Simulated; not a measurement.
# CH3Ge (doublet): one geometry, many settings at twist about Ge1–C2 = 120.0°

What do other methods and options give for CH3Ge (doublet) at this geometry, and how long do they take?

The runs use an electronic-structure code, Gaussian basis; the settings change from run to run.

16 further runs of the same task are left out: 1 for a mislabelled method, 14 that didn't finish, 1 set aside as unsound or not needed.

## Step 1: The geometry

The geometry derives from a PBE0/def2-TZVP stationary point (not a proven minimum). One half is turned about the bond named; the halves are rigid. No spin-orbit coupling is included. The filled d shell of Ge may be among the frozen orbitals whatever the setting's name suggests; the logs give the count.

5 atoms, charge 0, spin multiplicity 2.

Atoms are counted from 1 here; the program's logs count them from 0.

Bond lengths: Ge1–C2 1.750 Å, Ge1–H3 1.529 Å, Ge1–H4 1.522 Å, C2–H5 1.077 Å. Angles: C2–Ge1–H3 123.1°, C2–Ge1–H4 120.6°, H3–Ge1–H4 116.3°, Ge1–C2–H5 152.0°.

## Step 2: NEVPT4(SD)(5,5)/6-31G

File in.yaml:

```yaml
crystal:
  periodic: [false, false, false]
  atoms:
    - {symbol: Ge, position_ang: [-0.005027, 0.017920, 0.251738]}
    - {symbol: C, position_ang: [-0.005027, -0.083976, -1.495749]}
    - {symbol: H, position_ang: [-0.005027, 1.344974, 1.010498]}
    - {symbol: H, position_ang: [-0.005027, -1.244338, 1.101831]}
    - {symbol: H, position_ang: [0.432277, -0.391422, -2.431074]}
basis:
  gaussian: {orbitals: 6-31G, fitting: {mean_field: def2-universal-jkfit}}
magnetization: {spin_polarized: false, initial_magnetization: 1}
hamiltonian: {pseudopotentials: {relativity: none}}
correlation: {method: fic_nevpt4_sd, electrons: outside_noble_gas, active_space: {window: {electrons: 5, orbitals: 5}}}
scf: {lower_state_search: off}
```

Command:

```sh
dft run in.yaml --threads 1 --pin off --events-out ev --progress --plain --max-ram 2393MiB
```

What it wrote:

```text
Functional definition: HF
  name "HF"
  cite "Fock, Z. Phys. 61, 126 (1930) doi:10.1007/BF01340294"
  parent pbe
  exchange = exact_x
  correlation = 0
these checks for a lower state are left out or cut short: stability, starts, cluster_reference, orbital_swaps, neighbouring_geometries, increment
395 factors; integrals over basis functions are off by at most 7.6e-2 eV
mean field evaluation 1: about -57535.9678 eV, gradient 1.9e1 eV
mean field evaluation 2: about -57536.8926 eV, gradient 1.4e1 eV
mean field evaluation 4: about -57537.6097 eV, gradient 5.8e-1 eV
mean field evaluation 8: about -57537.6162 eV, gradient 2.4e-6 eV
mean field -57537.61623461 eV, -2114.4683962247 hartree, gradient 2.4e-6 eV, S^2 0.750000; 0 other end points of the search recorded, 0 dependent functions left out
reference -57537.61623461 eV, -2114.4683962247 hartree; 21, 20 occupied and 23, 24 virtual orbitals, 395 factors
state -57539.27648889 eV, -2114.5294094445 hartree
state -57539.27648889 eV, -2114.5294094445 hartree; corrected -57542.28117520 eV, -2114.6398296297 hartree
Total energy: -57542.28117520 eV, -2114.6398296297 hartree
Checks for a lower state left out: stability, starts, cluster_reference, orbital_swaps, neighbouring_geometries, increment
```

Wall time 0.87 s (1 thread of Arm Neoverse V1, shared host).

From the report: 100 determinants; active occupations 1.97, 1.84, 1.00, 0.16, 0.03.

## Step 3: BCCD on ROHF/cc-pVDZ

File in.yaml:

```yaml
crystal:
  periodic: [false, false, false]
  atoms:
    - {symbol: Ge, position_ang: [-0.005027, 0.017920, 0.251738]}
    - {symbol: C, position_ang: [-0.005027, -0.083976, -1.495749]}
    - {symbol: H, position_ang: [-0.005027, 1.344974, 1.010498]}
    - {symbol: H, position_ang: [-0.005027, -1.244338, 1.101831]}
    - {symbol: H, position_ang: [0.432277, -0.391422, -2.431074]}
basis:
  gaussian: {orbitals: cc-pVDZ}
magnetization: {spin_polarized: false, initial_magnetization: 1}
correlation: {method: bccd, electrons: outside_noble_gas}
scf: {omitted_lower_state_checks: [cluster_reference]}
```

Same command.

What it wrote, cut to the lines that bear on the results:

```text
Functional definition: HF
  name "HF"
  cite "Fock, Z. Phys. 61, 126 (1930) doi:10.1007/BF01340294"
  parent pbe
[...]
590 factors; integrals over basis functions are off by at most 1.0e-3 eV
[...]
mean field -57546.66856081 eV, -2114.8010630769 hartree, gradient 2.1e-6 eV, S^2 0.750000; 3 other end points of the search recorded, 0 dependent functions left out
15 core orbitals not correlated: weight in the atoms' cores, before any rotation towards them, 0.999 or more for the frozen orbitals, at most 0.001 for the correlated occupied ones
reference -57546.66856081 eV, -2114.8010630769 hartree; 6, 5 occupied and 35, 36 virtual orbitals, 590 factors
second order -5.70838420 eV of doubles, -0.06833008 eV of singles
cycle   1  -6.40652211 eV  change   -6.3e-1 eV  update   8.1e-2
[...]
cycle  15  -6.75137169 eV  change    2.9e-6 eV  update   7.1e-6
Total energy: -57553.41993250 eV, -2115.0491714101 hartree
Checks for a lower state left out: cluster_reference
```

It took 2.3 s on 1 thread of Arm Neoverse V1, shared host.

From the report: correlation -6.7514 eV; largest double amplitude 0.15.

## Step 4: MP2 on ROHF/6-31G*

in.yaml, as its differences from that of step 3:

```diff
@@ -9,5 +9,5 @@
 basis:
-  gaussian: {orbitals: cc-pVDZ}
+  gaussian: {orbitals: "6-31G*"}
 magnetization: {spin_polarized: false, initial_magnetization: 1}
-correlation: {method: bccd, electrons: outside_noble_gas}
-scf: {omitted_lower_state_checks: [cluster_reference]}
+correlation: {method: mp2, electrons: valence}
+output: {forces: true}
```

Same command.

What it wrote, cut to the lines that bear on the results:

```text
Functional definition: HF
  name "HF"
  cite "Fock, Z. Phys. 61, 126 (1930) doi:10.1007/BF01340294"
  parent pbe
[...]
548 factors; integrals over basis functions are off by at most 6.6e-4 eV
[...]
mean field -57539.45016483 eV, -2114.5357919174 hartree, gradient 2.1e-6 eV, S^2 0.750000; 3 other end points of the search recorded, 0 dependent functions left out
[...]
unrestricted determinant -57540.08165430 eV, -2114.5589987273 hartree, S^2 1.3501
10 core orbitals not correlated: weight in the atoms' cores, before any rotation towards them, 1.000 or more for the frozen orbitals, at most 0.000 for the correlated occupied ones
reference -57539.45016483 eV, -2114.5357919174 hartree; 11, 10 occupied and 35, 36 virtual orbitals, 548 factors
second order -9.95871154 eV of doubles, -0.06684961 eV of singles
[...]
Total energy: -57549.47572598 eV, -2114.9042244942 hartree
Atom 0 at    -0.005027     0.017920     0.251738 Å, force     0.377599    -0.023989     0.097409 eV/Å
Atom 1 at    -0.005027    -0.083976    -1.495749 Å, force     0.417181     0.256013    -0.111483 eV/Å
Atom 2 at    -0.005027     1.344974     1.010498 Å, force    -0.267421     0.021353    -0.044606 eV/Å
Atom 3 at    -0.005027    -1.244338     1.101831 Å, force    -0.153988    -0.138626     0.198507 eV/Å
Atom 4 at     0.432277    -0.391422    -2.431074 Å, force    -0.373371    -0.114752    -0.139826 eV/Å
Dipole moment:     0.089395    -0.026991     0.135598 e Å
```

Run time: 2.2 s. Hardware: 1 thread of Arm Neoverse V1, shared host.

## Step 5: CCSD(T)/STO-3G

in.yaml, as its differences from that of step 4:

```diff
@@ -9,5 +9,6 @@
 basis:
-  gaussian: {orbitals: "6-31G*"}
+  gaussian: {orbitals: STO-3G}
 magnetization: {spin_polarized: false, initial_magnetization: 1}
-correlation: {method: mp2, electrons: valence}
-output: {forces: true}
+hamiltonian: {xc: {name: PBE0}}
+correlation: {method: ccsd_t, electrons: all, diis_vectors: 2}
+scf: {lower_state_search: full}
```

Same command.

What it wrote, cut to the lines that bear on the results:

```text
Functional definition: PBE0
  name "PBE0"
  cite "Adamo & Barone, J. Chem. Phys. 110, 6158 (1999) doi:10.1063/1.478522"
  cite "Perdew, Burke & Ernzerhof, Phys. Rev. Lett. 77, 3865 (1996) doi:10.1103/PhysRevLett.77.3865"
  parent pbe
[...]
283 factors; integrals over basis functions are off by at most 3.1e-5 eV
[...]
mean field -56928.18359760 eV, -2092.0721599030 hartree, gradient 6.7e-6 eV, S^2 0.750000; 7 other end points of the search recorded, 0 dependent functions left out
unrestricted determinant -56892.88103142 eV, -2090.7748145250 hartree, S^2 1.4762
reference -56890.72787006 eV, -2090.6956873045 hartree; 21, 20 occupied and 5, 6 virtual orbitals, 283 factors
second order -3.38854841 eV of doubles, -0.78580014 eV of singles
cycle   1  -4.25635006 eV  change   -1.2e-1 eV  update   1.1e-1
[...]
cycle  27  -5.06339759 eV  change   -1.1e-5 eV  update   8.5e-6
perturbative correction -0.08947555 eV, -0.0032881657 hartree
Total energy: -56895.88074320 eV, -2090.8850518994 hartree
```

It took 4.9 s on 1 thread of Arm Neoverse V1, shared host.

From the report: correlation -5.1529 eV; T1 0.026; largest double amplitude 0.27. The orbitals are Kohn-Sham ones, so correlation energy and T1 don't compare with those on Hartree-Fock orbitals.

## Step 6: CCSD on ROHF/cc-pVDZ

in.yaml, as its differences from that of step 5:

```diff
@@ -9,6 +9,4 @@
 basis:
-  gaussian: {orbitals: STO-3G}
+  gaussian: {orbitals: cc-pVDZ}
 magnetization: {spin_polarized: false, initial_magnetization: 1}
-hamiltonian: {xc: {name: PBE0}}
-correlation: {method: ccsd_t, electrons: all, diis_vectors: 2}
-scf: {lower_state_search: full}
+correlation: {method: ccsd, electrons: outside_noble_gas}
```

The command is unchanged.

What it wrote, cut to the lines that bear on the results:

```text
Functional definition: HF
  name "HF"
  cite "Fock, Z. Phys. 61, 126 (1930) doi:10.1007/BF01340294"
  parent pbe
[...]
590 factors; integrals over basis functions are off by at most 1.0e-3 eV
[...]
mean field -57546.66856081 eV, -2114.8010630769 hartree, gradient 2.1e-6 eV, S^2 0.750000; 5 other end points of the search recorded, 0 dependent functions left out
[...]
determinant -57546.66856081 eV, -2114.8010630769 hartree, with singles and doubles -57553.42652205 eV, -2115.0494135717 hartree
determinant -57545.10699702 eV, -2114.7436766662 hartree, with singles and doubles -57551.52550167 eV, -2114.9795523613 hartree
determinant -57543.87100884 eV, -2114.6982549383 hartree, with singles and doubles -57550.15314350 eV, -2114.9291191286 hartree
determinant -57546.58261109 eV, -2114.7979044830 hartree, with singles and doubles -57553.42076306 eV, -2115.0492019326 hartree
determinant -57546.58261109 eV, -2114.7979044830 hartree, with singles and doubles -57553.42362178 eV, -2115.0493069889 hartree
determinant -57546.66856081 eV, -2114.8010630769 hartree, with singles and doubles -57553.42883812 eV, -2115.0494986856 hartree
unrestricted determinant -57547.25067165 eV, -2114.8224552555 hartree, S^2 1.3317
15 core orbitals not correlated: weight in the atoms' cores, before any rotation towards them, 0.999 or more for the frozen orbitals, at most 0.001 for the correlated occupied ones
reference -57546.66856081 eV, -2114.8010630769 hartree; 6, 5 occupied and 35, 36 virtual orbitals, 590 factors
second order -5.70838420 eV of doubles, -0.06833008 eV of singles
cycle   1  -6.76027803 eV  change   -7.3e-7 eV  update   3.2e-6
Total energy: -57553.42883884 eV, -2115.0494987123 hartree
```

It took 11 s on 1 thread of Arm Neoverse V1, shared host.

From the report: correlation -6.7603 eV; T1 0.031; largest double amplitude 0.16.

## Step 7: CCSD(T)/STO-3G

in.yaml, as its differences from that of step 6:

```diff
@@ -9,4 +9,7 @@
 basis:
-  gaussian: {orbitals: cc-pVDZ}
+  gaussian: {orbitals: STO-3G, fitting: {mean_field: def2-universal-jkfit}}
 magnetization: {spin_polarized: false, initial_magnetization: 1}
-correlation: {method: ccsd, electrons: outside_noble_gas}
+hamiltonian: {xc: {name: B3LYP}}
+correlation: {method: ccsd_t, electrons: all}
+scf: {lower_state_search: off}
+output: {forces: true}
```

The command is unchanged.

What it wrote, cut to the lines that bear on the results:

```text
Functional definition: B3LYP
  name "B3LYP"
  cite "Stephens, Devlin, Chabalowski & Frisch, J. Phys. Chem. 98, 11623 (1994) doi:10.1021/j100096a001"
  cite "Becke, Phys. Rev. A 38, 3098 (1988) doi:10.1103/PhysRevA.38.3098"
  cite "Lee, Yang & Parr, Phys. Rev. B 37, 785 (1988) doi:10.1103/PhysRevB.37.785"
  cite "Vosko, Wilk & Nusair, Can. J. Phys. 58, 1200 (1980) doi:10.1139/p80-159"
[...]
395 factors; integrals over basis functions are off by at most 1.6e-2 eV
[...]
mean field -56935.19836202 eV, -2092.3299477408 hartree, gradient 9.6e-6 eV, S^2 0.750000; 0 other end points of the search recorded, 0 dependent functions left out
reference -56890.55189168 eV, -2090.6892202181 hartree; 21, 20 occupied and 5, 6 virtual orbitals, 395 factors
second order -3.46240978 eV of doubles, -0.97182404 eV of singles
cycle   1  -4.39735861 eV  change   -2.4e-2 eV  update   1.2e-1
[...]
cycle  18  -5.25360277 eV  change    6.8e-7 eV  update   4.9e-7
perturbative correction -0.09292156 eV, -0.0034148043 hartree
[...]
Total energy: -56895.89841600 eV, -2090.8857013631 hartree
Atom 0 at    -0.005027     0.017920     0.251738 Å, force     0.305355    -0.232291    -1.811674 eV/Å
Atom 1 at    -0.005027    -0.083976    -1.495749 Å, force     0.080114     0.877513     4.247046 eV/Å
Atom 2 at    -0.005027     1.344974     1.010498 Å, force    -0.264737    -1.364850    -0.795793 eV/Å
Atom 3 at    -0.005027    -1.244338     1.101831 Å, force    -0.114148     1.206028    -0.678596 eV/Å
Atom 4 at     0.432277    -0.391422    -2.431074 Å, force    -0.006585    -0.486399    -0.960982 eV/Å
Dipole moment:    -0.000575    -0.003812     0.072457 e Å
Checks for a lower state left out: starts, cluster_reference, orbital_swaps, neighbouring_geometries, increment
```

It took 4.9 s on 1 thread of Arm Neoverse V1, shared host.

From the report: correlation -5.3465 eV; T1 0.028; largest double amplitude 0.27. The orbitals are Kohn-Sham ones, so correlation energy and T1 don't compare with those on Hartree-Fock orbitals.

## Step 8: CCSD on ROHF/cc-pVDZ

in.yaml, as its differences from that of step 7:

```diff
@@ -9,7 +9,6 @@
 basis:
-  gaussian: {orbitals: STO-3G, fitting: {mean_field: def2-universal-jkfit}}
+  gaussian: {orbitals: cc-pVDZ}
 magnetization: {spin_polarized: false, initial_magnetization: 1}
-hamiltonian: {xc: {name: B3LYP}}
-correlation: {method: ccsd_t, electrons: all}
-scf: {lower_state_search: off}
+hamiltonian: {pseudopotentials: {relativity: none}}
+correlation: {method: ccsd, electrons: outside_noble_gas}
 output: {forces: true}
```

The command is unchanged.

What it wrote, cut to the lines that bear on the results:

```text
Functional definition: HF
  name "HF"
  cite "Fock, Z. Phys. 61, 126 (1930) doi:10.1007/BF01340294"
  parent pbe
[...]
590 factors; integrals over basis functions are off by at most 1.0e-3 eV
[...]
mean field -57546.66856081 eV, -2114.8010630769 hartree, gradient 2.1e-6 eV, S^2 0.750000; 5 other end points of the search recorded, 0 dependent functions left out
[...]
determinant -57546.66856081 eV, -2114.8010630769 hartree, with singles and doubles -57553.42652205 eV, -2115.0494135717 hartree
determinant -57545.10699702 eV, -2114.7436766662 hartree, with singles and doubles -57551.52550167 eV, -2114.9795523613 hartree
determinant -57543.87100884 eV, -2114.6982549383 hartree, with singles and doubles -57550.15314350 eV, -2114.9291191286 hartree
determinant -57546.58261109 eV, -2114.7979044830 hartree, with singles and doubles -57553.42076306 eV, -2115.0492019326 hartree
[...]
reference -57546.66856081 eV, -2114.8010630769 hartree; 6, 5 occupied and 35, 36 virtual orbitals, 590 factors
second order -5.70838420 eV of doubles, -0.06833008 eV of singles
cycle   1  -6.76027803 eV  change   -7.3e-7 eV  update   3.2e-6
[...]
cycle   4  -6.76027703 eV  change    9.1e-7 eV  update   6.0e-7
[...]
Total energy: -57553.42883784 eV, -2115.0494986755 hartree
Atom 0 at    -0.005027     0.017920     0.251738 Å, force     0.382205     0.059892     0.802170 eV/Å
Atom 1 at    -0.005027    -0.083976    -1.495749 Å, force     0.166854     0.282860    -0.471407 eV/Å
Atom 2 at    -0.005027     1.344974     1.010498 Å, force    -0.253725     0.057885     0.008960 eV/Å
Atom 3 at    -0.005027    -1.244338     1.101831 Å, force    -0.158008    -0.176429     0.231948 eV/Å
Atom 4 at     0.432277    -0.391422    -2.431074 Å, force    -0.137326    -0.224208    -0.571672 eV/Å
Dipole moment:     0.070951    -0.020353     0.158955 e Å
```

Run time: 13 s. Hardware: 1 thread of Arm Neoverse V1, shared host.

From the report: correlation -6.7603 eV; T1 0.031; largest double amplitude 0.16.

[end of part 1 of 2]
